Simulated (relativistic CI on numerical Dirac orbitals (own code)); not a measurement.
# Md XXX (Md²⁹⁺): levels and lines

Aim: the low levels of Md²⁹⁺, their labels and the strongest lines; further runs change one setting each.

The numbers are computed with relativistic CI on numerical Dirac orbitals (own code) version 4 (Dirac-Coulomb-Breit CI, KLI orbitals optimised for each configuration, model QED (radiative potential, 1s self-energy scaled to tabulated hydrogen-like ionisation energies)), except any that are marked as measured or tabulated.

### Step 1. What is computed

- ion: Md²⁹⁺ (Md XXX)
- nuclear charge: 101
- electrons: 72
- isotope: A = 258
- first configuration typed: [Xe] 4f14 5d4

Outer shells as boxes (Hund's rule):

first configuration typed
```
[Xe] core
4f [↑↓][↑↓][↑↓][↑↓][↑↓][↑↓][↑↓]
5d [↑ ][↑ ][↑ ][↑ ][  ]
```

### Step 2. CI with the chosen configurations

The run's settings:

```ini
atom Md  Z=101  charge=29  electrons=72
nucleus A=258  rms_radius_fm=5.8921
hamiltonian dirac-coulomb  breit=on  qed=on  c_scale=1
orbitals kli  potential=per-configuration
slater_scale 1
correlation none
mixing on
configurations
  [Xe] 4f14 5d4
  [Xe] 4f14 5d3 5f
  [Kr] 4d10 4f14 5s2 5p5 5d5
  [Xe] 4f14 5d3 6s
  [Xe] 4f14 5d3 5g
  [Kr] 4d10 4f14 5s 5p6 5d5
  [Kr] 4d10 4f14 5s2 5p5 5d4 5f
  [Xe] 4f14 5d3 6p
  [Xe] 4f14 5d2 5f 6s
  [Kr] 4d10 4f14 5s2 5p5 5d4 5g
  [Kr] 4d10 4f14 5s 5p6 5d4 5f
  [Xe] 4f14 5d2 6s 6p
  [Xe] 4f14 5d3 6d
  [Kr] 4d10 4f14 5s2 5p5 5d4 6s
  [Xe] 4f14 5d3 6f
  [Xe] 4f14 5d3 7s
  [Xe] 4f14 5d3 7p
  [Xe] 4f14 5d2 6s2
  [Xe] 4f14 5d 5f 6s2
  [Xe] 4f14 5d 5g 6s2
  [Kr] 4d10 4f14 5s2 5p5 5d2 5f 6s2
  [Kr] 4d10 4f14 5p6 5d6
  [Kr] 4d10 4f14 5p5 5d7
  [Kr] 4d10 4f14 5p5 5d6 5f
end
```

Launch:

```bash
> python run_levels.py task.json out
```

task.json lists these runs, among others, and the program works through them in turn.

Main fields of the result record, rounded:

```text
status: converged
levels [i, E_cm, J2, conf, term, w_term, jj, w_jj, g, tau_s]:
  - [0, 0, 0, "5s2 5p6 5d4", "3P", 0.5932, "5d3/2^4", 0.9788, "-", "-"]
  - [1, 139224.73, 2, "5s2 5p6 5d4", "5D", 0.5771, "5d3/2^3 5d5/2", 0.9803, 1.498, 1.491e-05]
  - [2, 168001.28, 8, "5s2 5p6 5d4", "3F", 0.2755, "5d3/2^3 5d5/2", 0.9801, 1.065, "-"]
  - [3, 173526.62, 4, "5s2 5p6 5d4", "5D", 0.3342, "5d3/2^3 5d5/2", 0.9386, 1.209, 0.001268]
  - [4, 180487.29, 6, "5s2 5p6 5d4", "3F", 0.2948, "5d3/2^3 5d5/2", 0.954, 1.12, 0.05112]
  - [5, 300842.42, 0, "5s2 5p6 5d4", "5D", 0.6537, "5d3/2^2 5d5/2^2", 0.9735, "-", 5.876e-06]
  - [6, 301121.39, 4, "5s2 5p6 5d4", "5D", 0.5281, "5d3/2^2 5d5/2^2", 0.9491, 1.292, 8.395e-06]
  - [7, 307202.02, 8, "5s2 5p6 5d4", "3H", 0.3969, "5d3/2^2 5d5/2^2", 0.9772, 1.148, 1.459e-05]
  - [8, 310059.63, 6, "5s2 5p6 5d4", "5D", 0.4828, "5d3/2^2 5d5/2^2", 0.9449, 1.182, 1.468e-05]
  - [9, 319973.36, 10, "5s2 5p6 5d4", "3H", 0.6626, "5d3/2^2 5d5/2^2", 0.9895, 1.086, 2.883e-05]
  - [10, 327776, 12, "5s2 5p6 5d4", "1I", 0.534, "5d3/2^2 5d5/2^2", 0.9865, 1.074, 0.02749]
  - [11, 331022.38, 2, "5s2 5p6 5d4", "3D", 0.4229, "5d3/2^2 5d5/2^2", 0.9637, 1.07, 1.45e-05]
  - [12, 338228.17, 6, "5s2 5p6 5d4", "3F", 0.4444, "5d3/2^2 5d5/2^2", 0.9725, 1.069, 2.137e-05]
  - [13, 340726.42, 8, "5s2 5p6 5d4", "3G", 0.531, "5d3/2^2 5d5/2^2", 0.9784, 1.034, 6.823e-05]
  - [14, 344257.77, 4, "5s2 5p6 5d4", "3F", 0.3315, "5d3/2^2 5d5/2^2", 0.9717, 1.077, 4.639e-05]
  - [15, 376219.56, 4, "5s2 5p6 5d4", "3F", 0.4985, "5d3/2^2 5d5/2^2", 0.9702, 0.9929, 1.065e-05]
  - [16, 383522.59, 8, "5s2 5p6 5d4", "3F", 0.6443, "5d3/2^2 5d5/2^2", 0.9651, 1.189, 3.866e-05]
  - [17, 413203.7, 4, "5s2 5p6 5d4", "1D", 0.4363, "5d3/2^2 5d5/2^2", 0.9446, 1.102, 0.0001353]
  - [18, 451903.24, 0, "5s2 5p6 5d4", "3P", 0.5502, "5d3/2^2 5d5/2^2", 0.8577, "-", 2.46e-05]
  - [19, 470252.95, 8, "5s2 5p6 5d4", "5D", 0.3835, "5d3/2 5d5/2^3", 0.9576, 1.172, 6.59e-06]
  - [20, 473055.37, 6, "5s2 5p6 5d4", "3F", 0.4109, "5d3/2 5d5/2^3", 0.969, 1.213, 5.885e-06]
  - [21, 485663.56, 2, "5s2 5p6 5d4", "3D", 0.4893, "5d3/2 5d5/2^3", 0.9723, 1.003, 4.678e-06]
  - [22, 487162.31, 10, "5s2 5p6 5d4", "3G", 0.6625, "5d3/2 5d5/2^3", 0.9894, 1.142, 1.188e-05]
  - [23, 488967.5, 12, "5s2 5p6 5d4", "3H", 0.5342, "5d3/2 5d5/2^3", 0.9866, 1.087, 1.399e-05]
  - [24, 507215.14, 4, "5s2 5p6 5d4", "3F", 0.4542, "5d3/2 5d5/2^3", 0.9583, 1.06, 7.234e-06]
  - [25, 511190.65, 6, "5s2 5p6 5d4", "3D", 0.3479, "5d3/2 5d5/2^3", 0.9793, 1.085, 9.753e-06]
  - [26, 528561.25, 0, "5s2 5p6 5d4", "1S", 0.7372, "5d3/2 5d5/2^3", 0.8342, "-", 1.262e-05]
  - [27, 544694.11, 2, "5s2 5p6 5d4", "3P", 0.8847, "5d3/2 5d5/2^3", 0.9799, 1.419, 7.804e-06]
  - [28, 544937.19, 6, "5s2 5p6 5d4", "3F", 0.6478, "5d3/2 5d5/2^3", 0.9891, 1.064, 1.12e-05]
  - [29, 548514.87, 8, "5s2 5p6 5d4", "1G", 0.6442, "5d3/2 5d5/2^3", 0.9723, 1.052, 9.581e-06]
  - [30, 555699.14, 4, "5s2 5p6 5d4", "1D", 0.5763, "5d3/2 5d5/2^3", 0.9115, 1.129, 1.073e-05]
  - [31, 657712.93, 8, "5s2 5p6 5d4", "3F", 0.4648, "5d5/2^4", 0.9753, 1.171, 4.447e-06]
  - [32, 680485.06, 4, "5s2 5p6 5d4", "1D", 0.3289, "5d5/2^4", 0.9485, 1.118, 4.302e-06]
  - [33, 742783.86, 0, "5s2 5p6 5d4", "3P", 0.5216, "5d5/2^4", 0.9311, "-", 3.375e-06]
  - [34, 1195990.7, 8, "5s2 5p5 5d5", "5D*", 0.3147, "5p3/2^3 5d5/2", 0.9073, 1.361, 1.909e-10]
  - [35, 1214214.8, 4, "5s2 5p5 5d5", "3P*", 0.2354, "5p3/2^3 5d5/2", 0.9458, 1.276, 1.63e-10]
  - [36, 1241367.9, 6, "5s2 5p5 5d5", "3D*", 0.2837, "5p3/2^3 5d5/2", 0.9175, 1.325, 1.716e-10]
  - [37, 1277912.8, 2, "5s2 5p5 5d5", "3D*", 0.3198, "5p3/2^3 5d5/2", 0.7279, 0.8053, 5.402e-12]
  - [38, 1325850, 8, "5s2 5p5 5d5", "7P*", 0.3952, "5p3/2^3 5d3/2^3 5d5/2^2", 0.8538, 1.383, 1.758e-10]
  - [39, 1346892.6, 6, "5s2 5p5 5d5", "5P*", 0.2178, "5p3/2^3 5d3/2^3 5d5/2^2", 0.9276, 1.345, 1.163e-10]
  - [40, 1350167.8, 10, "5s2 5p5 5d5", "5F*", 0.3477, "5p3/2^3 5d3/2^3 5d5/2^2", 0.9557, 1.269, 1.527e-10]
  - [41, 1352907.4, 4, "5s2 5p5 5d5", "5P*", 0.2039, "5p3/2^3 5d3/2^3 5d5/2^2", 0.9333, 1.202, 4.737e-11]
  - [42, 1354787.9, 12, "5s2 5p5 5d5", "5G*", 0.3601, "5p3/2^3 5d3/2^3 5d5/2^2", 0.9496, 1.203, 2.276e-10]
  - [43, 1358111.6, 2, "5s2 5p5 5d5", "5P*", 0.3814, "5p3/2^3 5d3/2^3 5d5/2^2", 0.941, 1.648, 1.89e-10]
  - [44, 1360879, 6, "5s2 5p5 5d5", "5D*", 0.278, "5p3/2^3 5d3/2^3 5d5/2^2", 0.9179, 1.279, 5.863e-11]
  - "... 355 more rows left out ..."
lines, the strongest and those to the lowest levels [upper, lower, type, S_au, A_per_s, branching]:
  - [1, 0, "M1", 2.764, 6.708e+04, 1]
  - [5, 1, "M1", 1.495, 1.702e+05, 1]
  - [6, 1, "M1", 4.294, 9.831e+04, 0.8253]
  - [7, 2, "M1", 7.589, 6.135e+04, 0.8951]
  - [9, 2, "M1", 4.023, 3.462e+04, 0.9983]
  - [12, 2, "M1", 1.879, 3.572e+04, 0.7633]
  - [14, 1, "M1", 0.06466, 3007, 0.1395]
  - [18, 1, "M1", 0.03418, 2.818e+04, 0.6932]
  - [145, 0, "E1", 1.413, 4.265e+12, 0.9968]
  - [237, 2, "E1", 3.269, 3.174e+12, 0.8587]
  - [261, 2, "E1", 5.019, 4.189e+12, 0.995]
  - [262, 3, "E1", 1.368, 1.785e+12, 0.4623]
  - [262, 4, "E1", 1.395, 1.797e+12, 0.4654]
  - [265, 4, "E1", 2.082, 2.104e+12, 0.7454]
  - [295, 10, "E1", 2.513, 1.45e+12, 0.793]
  - [324, 23, "E1", 2.255, 1.06e+12, 0.678]
  - [334, 7, "E1", 1.544, 1.547e+12, 0.4647]
  - [340, 7, "E1", 1.354, 1.137e+12, 0.3253]
  - [340, 13, "E1", 1.36, 1.075e+12, 0.3075]
  - [342, 9, "E1", 5.345, 3.745e+12, 0.7755]
  - [342, 10, "E1", 1.569, 1.084e+12, 0.2244]
  - [349, 12, "E1", 2.123, 2.113e+12, 0.5114]
  - [350, 10, "E1", 6.792, 4.137e+12, 1]
  - [351, 13, "E1", 2.534, 2.061e+12, 0.4939]
  - [353, 14, "E1", 1.894, 2.41e+12, 0.5869]
  - [359, 15, "E1", 1.23, 1.507e+12, 0.4788]
  - [368, 13, "E1", 1.622, 1.377e+12, 0.3406]
  - [368, 16, "E1", 2.708, 2.126e+12, 0.526]
  - [383, 17, "E1", 2.051, 2.544e+12, 0.6202]
  - [391, 19, "E1", 2.017, 1.855e+12, 0.5508]
  - [392, 19, "E1", 1.942, 1.465e+12, 0.4345]
  - [392, 22, "E1", 2.269, 1.658e+12, 0.4916]
  - [395, 22, "E1", 3.874, 2.472e+12, 0.7215]
  - [395, 23, "E1", 1.496, 9.512e+11, 0.2776]
  - [397, 23, "E1", 6.47, 3.623e+12, 0.995]
  - [399, 25, "E1", 2.456, 2.218e+12, 0.6759]
n_levels_all: 9729
total_energy [Ha]: -35358.99254
configurations [conf, odd, states, E_av_cm, breit_Ha, qed_Ha, corr_Ha]:
  - ["5s2 5p6 5d4", 0, 210, 433612, 53.05, 38.14, "-"]
  - ["5s2 5p6 5d3 5f", 1, 1680, 1.8362e+06, 53.04, 38.14, "-"]
  - ["5s2 5p5 5d5", 1, 1512, 1.94291e+06, 53.02, 38.13, "-"]
  - ["5s2 5p6 5d3 6s", 0, 240, 1.98176e+06, 53.06, 38.16, "-"]
  - ["5s2 5p6 5d3 5g", 0, 2160, 3.10294e+06, 53.03, 38.14, "-"]
  - ["5s 5p6 5d5", 0, 504, 3.33397e+06, 53.02, 38.1, "-"]
  - ["5s2 5p5 5d4 5f", 0, 17640, 3.33308e+06, 53, 38.13, "-"]
  - ["5s2 5p6 5d3 6p", 1, 720, 2.5675e+06, 53.06, 38.15, "-"]
  - ["5s2 5p6 5d2 5f 6s", 1, 1260, 3.39496e+06, 53.04, 38.16, "-"]
  - ["5s2 5p5 5d4 5g", 1, 22680, 4.60272e+06, 53, 38.14, "-"]
  - ["5s 5p6 5d4 5f", 1, 5880, 4.72844e+06, 53, 38.1, "-"]
  - ["5s2 5p6 5d2 6s 6p", 1, 540, 4.12855e+06, 53.06, 38.17, "-"]
  - ["5s2 5p6 5d3 6d", 0, 1200, 3.24235e+06, 53.04, 38.14, "-"]
  - ["5s2 5p5 5d4 6s", 1, 2520, 3.48735e+06, 53.02, 38.16, "-"]
  - "... 10 more rows left out ..."
radial 5s2 5p6 5d4 [Ha, bohr]: {"<r^-3>(5d)": 152.68, "<r^1>(5d)": 0.63864, "<r^2>(5d)": 0.45837, "<r^4>(5d)": 0.29181, "F2(5d,5d)": 0.74294, "F4(5d,5d)": 0.51465, "zeta(5d)": 0.29757}
radial 5s2 5p6 5d3 5f [Ha, bohr]: {"<r^-3>(5d)": 152.88, "<r^1>(5d)": 0.63844, "<r^2>(5d)": 0.45814, "<r^4>(5d)": 0.29164, "F2(5d,5d)": 0.743, "F4(5d,5d)": 0.51465, "zeta(5d)": 0.29846, "<r^-3>(5f)": 29.991, "<r^1>(5f)": 0.68886, "<r^2>(5f)": 0.53774, "<r^4>(5f)": 0.41461, "<r^6>(5f)": 0.41622, "F2(5d,5f)": 0.70106, "F4(5d,5f)": 0.48006, "G1(5d,5f)": 0.86768, "G3(5d,5f)": 0.55865, "G5(5d,5f)": 0.40926, "zeta(5f)": 0.049654}
ionisation_energy [eV]: 884.732
```

Run time: 18 s. Hardware: 1 thread of Arm Neoverse V1, shared host.

Lowest levels:

```
                         level  energy (cm⁻¹)  LS purity (%)  jj purity (%)  radiative lifetime (s)
             5d4 [5d3/2^4] J=0            0.0             59             98                       -
       5d4 [5d3/2^3 5d5/2] J=1         139225             58             98                 1.5e-05
       5d4 [5d3/2^3 5d5/2] J=4         168001             28             98                       -
       5d4 [5d3/2^3 5d5/2] J=2         173527             33             94                  0.0013
       5d4 [5d3/2^3 5d5/2] J=3         180487             29             95                   0.051
     5d4 [5d3/2^2 5d5/2^2] J=0         300842             65             97                 5.9e-06
     5d4 [5d3/2^2 5d5/2^2] J=2         301121             53             95                 8.4e-06
     5d4 [5d3/2^2 5d5/2^2] J=4         307202             40             98                 1.5e-05
     5d4 [5d3/2^2 5d5/2^2] J=3         310060             48             94                 1.5e-05
     5d4 [5d3/2^2 5d5/2^2] J=5         319973             66             99                 2.9e-05
     5d4 [5d3/2^2 5d5/2^2] J=6         327776             53             99                   0.027
     5d4 [5d3/2^2 5d5/2^2] J=1         331022             42             96                 1.4e-05
5d4 [5d3/2^2 5d5/2^2] J=3 (ii)         338228             44             97                 2.1e-05
5d4 [5d3/2^2 5d5/2^2] J=4 (ii)         340726             53             98                 6.8e-05
```

Where the configurations lie:

```csv
configuration,levels among the lowest 60,parity,lowest (eV),highest (eV)
5d4,34,even,0.00,92.09
5p5 5d5,25,odd,148.28,176.82
5d3 5f,1,odd,176.17,176.17
```

Strongest E1 lines among the lowest 400 of 9729 levels, by gA:

```
                                  upper                            lower  wavelength (nm)   A (1/s)
                      5d3 5f 1K°7 + 3I°        5d4 [5d3/2^2 5d5/2^2] J=6            6.053  4.14e+12
                 5d3 5f 1K°7 + 3I° (ii)          5d4 [5d3/2 5d5/2^3] J=6            6.225  3.62e+12
                       5d3 5f 3I°6 (ii)        5d4 [5d3/2^2 5d5/2^2] J=5            6.059  3.75e+12
5d3 5f [5d3/2^2 5d5/2 5f5/2] J=5° (iii)          5d4 [5d3/2^3 5d5/2] J=4            6.043  4.19e+12
                  5d3 5f 3H°6 + 3I° (x)          5d4 [5d3/2 5d5/2^3] J=5            6.251  2.47e+12
5d3 5f [5d3/2^2 5d5/2 5f5/2] J=4° (iii)          5d4 [5d3/2^3 5d5/2] J=4            6.143  3.17e+12
                      5d3 5f 1H°5 (iii)  5d4 [5d3/2^2 5d5/2^2] J=4 (iii)            6.168  2.13e+12
               5d3 5f 3G°5 + 3H° (viii)   5d4 [5d3/2^2 5d5/2^2] J=4 (ii)            6.095  2.06e+12
                 5d3 5f 1G°4 + 3F° (ii)     5d4 [5d3/2 5d5/2^3] J=3 (ii)            6.293  2.22e+12
                 5d3 5f 3F°4 + 3H° (ix)   5d4 [5d3/2^2 5d5/2^2] J=3 (ii)            6.093  2.11e+12
```

(Part 1 of 2 ends here.)
